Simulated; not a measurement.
# C₂H₅BrSi: trial inputs and their diagnosis

Aim: try 3 inputs for C₂H₅BrSi as typed, read how each ends, and find what has to change.

The runs use an electronic-structure code, Gaussian basis; the settings change from run to run.

## 1. The molecule

The geometry comes from an earlier relaxation with PBE0-D4 in a triple-zeta def2 set; it is a stationary point, not always the lowest conformer.

9 atoms, charge 0, spin multiplicity 1.

Atoms are counted from 1 here; the program's logs count them from 0.

Bond lengths: C1–C2 1.518 Å, C1–H5 1.092 Å, C1–H6 1.093 Å, C1–H7 1.092 Å, C2–Si3 1.893 Å, C2–H8 1.104 Å, C2–H9 1.104 Å, Si3–Br4 2.262 Å. Angles: C2–C1–H5 111.2°, C2–C1–H6 111.5°, C2–C1–H7 111.2°, H5–C1–H6 107.9°, H5–C1–H7 106.9°, H6–C1–H7 107.9°, C1–C2–Si3 124.2°, C1–C2–H8 111.2°, C1–C2–H9 111.2°, Si3–C2–H8 102.6°, Si3–C2–H9 102.5°, H8–C2–H9 102.8°, C2–Si3–Br4 102.0°.

Coordinates:

```xyz
9

C     0.0851    0.9451   -0.0042
C    -0.3344   -0.3977    0.5662
Si    0.0063   -2.0616   -0.2691
Br    1.0863   -1.4287   -2.1536
H    -0.3605    1.1137   -0.9863
H    -0.2158    1.7694    0.6477
H     1.1676    0.9981   -0.1345
H     0.0777   -0.5485    1.5788
H    -1.4240   -0.4361    0.7379
```

## 2. Input 1

Contents of in.yaml:

```yaml
crystal:
  periodic: [false, false, false]
  atoms:
    - {symbol: C, position_ang: [0.085148, 0.945053, -0.004187]}
    - {symbol: C, position_ang: [-0.334398, -0.397674, 0.566231]}
    - {symbol: Si, position_ang: [0.006286, -2.061614, -0.269122]}
    - {symbol: Br, position_ang: [1.086338, -1.428747, -2.153577]}
    - {symbol: H, position_ang: [-0.360495, 1.113697, -0.986263]}
    - {symbol: H, position_ang: [-0.215826, 1.769383, 0.647656]}
    - {symbol: H, position_ang: [1.167645, 0.998142, -0.134467]}
    - {symbol: H, position_ang: [0.077748, -0.548463, 1.578762]}
    - {symbol: H, position_ang: [-1.424047, -0.436077, 0.737866]}
basis:
  gaussian: {orbitals: pcseg-2}
hamiltonian: {xc: {name: HF}}
correlation: {method: mp2, frozen_orbitals: {C: 9}}
scf: {lower_state_search: light}
output: {forces: true}
```

Command:

```bash
> dft run in.yaml --threads 4 --pin off --events-out ev --progress --plain --max-ram 10444MiB
```

The program printed:

```text
Functional definition: HF
  name "HF"
  cite "Fock, Z. Phys. 61, 126 (1930) doi:10.1007/BF01340294"
  parent pbe
  exchange = exact_x
  correlation = 0
Error: "frozen_orbitals" has no count for Si
```

Wall time 0.05 s (4 threads of Intel Xeon 6975P-C, shared host).

**Diagnosis.** The program refused the input. Frozen orbitals are typed for one element alone, and the program wants a count for each. To mend it, leave frozen_orbitals out, or give every element a count that its core really has.

## 3. Input 2

Contents of in.yaml:

```yaml
crystal:
  periodic: [false, false, false]
  atoms:
    - {symbol: C, position_ang: [0.085148, 0.945053, -0.004187]}
    - {symbol: C, position_ang: [-0.334398, -0.397674, 0.566231]}
    - {symbol: Si, position_ang: [0.006286, -2.061614, -0.269122]}
    - {symbol: Br, position_ang: [1.086338, -1.428747, -2.153577]}
    - {symbol: H, position_ang: [-0.360495, 1.113697, -0.986263]}
    - {symbol: H, position_ang: [-0.215826, 1.769383, 0.647656]}
    - {symbol: H, position_ang: [1.167645, 0.998142, -0.134467]}
    - {symbol: H, position_ang: [0.077748, -0.548463, 1.578762]}
    - {symbol: H, position_ang: [-1.424047, -0.436077, 0.737866]}
basis:
  gaussian: {orbitals: ANO-RCC-VTZP}
hamiltonian: {xc: {name: RPBE}, dispersion: d4}
scf: {lower_state_search: full}
multiplicity: 3
output: {forces: true}
```

Same command.

The program printed:

```text
Error: YAML parse error: error: line 17 column 1: unknown field `multiplicity`, expected one of crystal, accuracy, basis, kpoints, hamiltonian, magnetization, projection, total_charge, correlation, batch, efield, external_charges, scf, relax, neb, saddle, md, ramp, phonons, dielectric, real_time, elastic, magnetic_configurations, gw, evaluate, workflow, output, checkpoint, execution
  --> <input>:17:1
   |
15 | hamiltonian: {xc: {name: RPBE}, dispersion: d4}
16 | scf: {lower_state_search: full}
17 | multiplicity: 3
   | ^ unknown field `multiplicity`, expected one of crystal, accuracy, basis, kpoints, hamiltonian, magnetization, projection, total_charge, correlation, batch, efield, external_charges, scf, relax, neb, saddle, md, ramp, phonons, dielectric, real_time, elastic, magnetic_configurations, gw, evaluate, workflow, output, checkpoint, execution
18 | output: {forces: true}
   |
```

Wall time 0.05 s (4 threads of Intel Xeon 6975P-C, shared host).

**Diagnosis.** The program refused the input. The input holds a key that doesn't belong there. Fix: remove the key, or spell it as the input reference has it.

## 4. Input 3

Contents of in.yaml:

```yaml
crystal:
  periodic: [false, false, false]
  atoms:
    - {symbol: C, position_ang: [0.085148, 0.945053, -0.004187]}
    - {symbol: C, position_ang: [-0.334398, -0.397674, 0.566231]}
    - {symbol: Si, position_ang: [0.006286, -2.061614, -0.269122]}
    - {symbol: Br, position_ang: [-0.310495, 1.113697, -0.986263]}
    - {symbol: H, position_ang: [-0.360495, 1.113697, -0.986263]}
    - {symbol: H, position_ang: [-0.215826, 1.769383, 0.647656]}
    - {symbol: H, position_ang: [1.167645, 0.998142, -0.134467]}
    - {symbol: H, position_ang: [0.077748, -0.548463, 1.578762]}
    - {symbol: H, position_ang: [-1.424047, -0.436077, 0.737866]}
basis:
  gaussian: {orbitals: cc-pVTZ}
hamiltonian: {xc: {name: wB97}, pseudopotentials: {relativity: scalar}}
```

Same command.

The program printed (excerpt; [...] marks lines left out):

```text
Functional definition: wB97
  name "wB97"
  cite "Chai & Head-Gordon, J. Chem. Phys. 128, 084106 (2008) doi:10.1063/1.2834918"
  cite "Becke, J. Chem. Phys. 107, 8554 (1997) doi:10.1063/1.475007"
[...]
  # The coefficients of nought are those of the uniform gas.
[...]
      + integral(e_c_pw_opposite_spin*poly(b97_u_opposite, 1, cos1, cos2, cos3, cos4))
1277 factors; their error is unknown
384 factors; integrals over basis functions are off by at most 3.4e-5 eV
[...]
a density is far from that of the atoms, so the factors are made again for it
1221 factors; integrals over basis functions are off by at most 1.5e-3 eV
386 factors; integrals over basis functions are off by at most 3.4e-5 eV
mean field -73906.78039507 eV, -2716.0240837040 hartree, gradient 2.5e-5 eV, S^2 0.000000; 0 other end points of the search recorded, 0 dependent functions left out
reference -73906.78038606 eV, -2716.0240833727 hartree; 33, 33 occupied and 174, 174 virtual orbitals, 1221 factors
Total energy: -73906.78038606 eV, -2716.0240833727 hartree
Relativity: scalar
```

It took 24 s on 4 threads of Intel Xeon 6975P-C, shared host; peak memory 0.68 GiB.

Diagnosis: The run converged, but a converged run isn't a right one. One atom was put on top of another. The shortest distance is 0.05 Å (Br4–H5), against 1.09 Å in the relaxed molecule. Its energy is no property of the relaxed molecule. To mend it, restore the atom's position.

## 5. Summary

| input | level | ended | cause | time |
| --- | --- | --- | --- | --- |
| 1 | MP2/pcseg-2 | refused | frozen orbitals are typed for one element alone, and the program wants a count for each | 0.05 s |
| 2 | RPBE/ANO-RCC-VTZP | refused | the input holds a key that doesn't belong there | 0.05 s |
| 3 | wB97/cc-pVTZ | converged | one atom was put on top of another | 24 s |

**Reading.** 2 refused, 1 converged. A refusal costs next to no computing time. The dangerous case is the input that converges on a wrong geometry, charge, spin, basis or grid: often only a look at the input shows it.
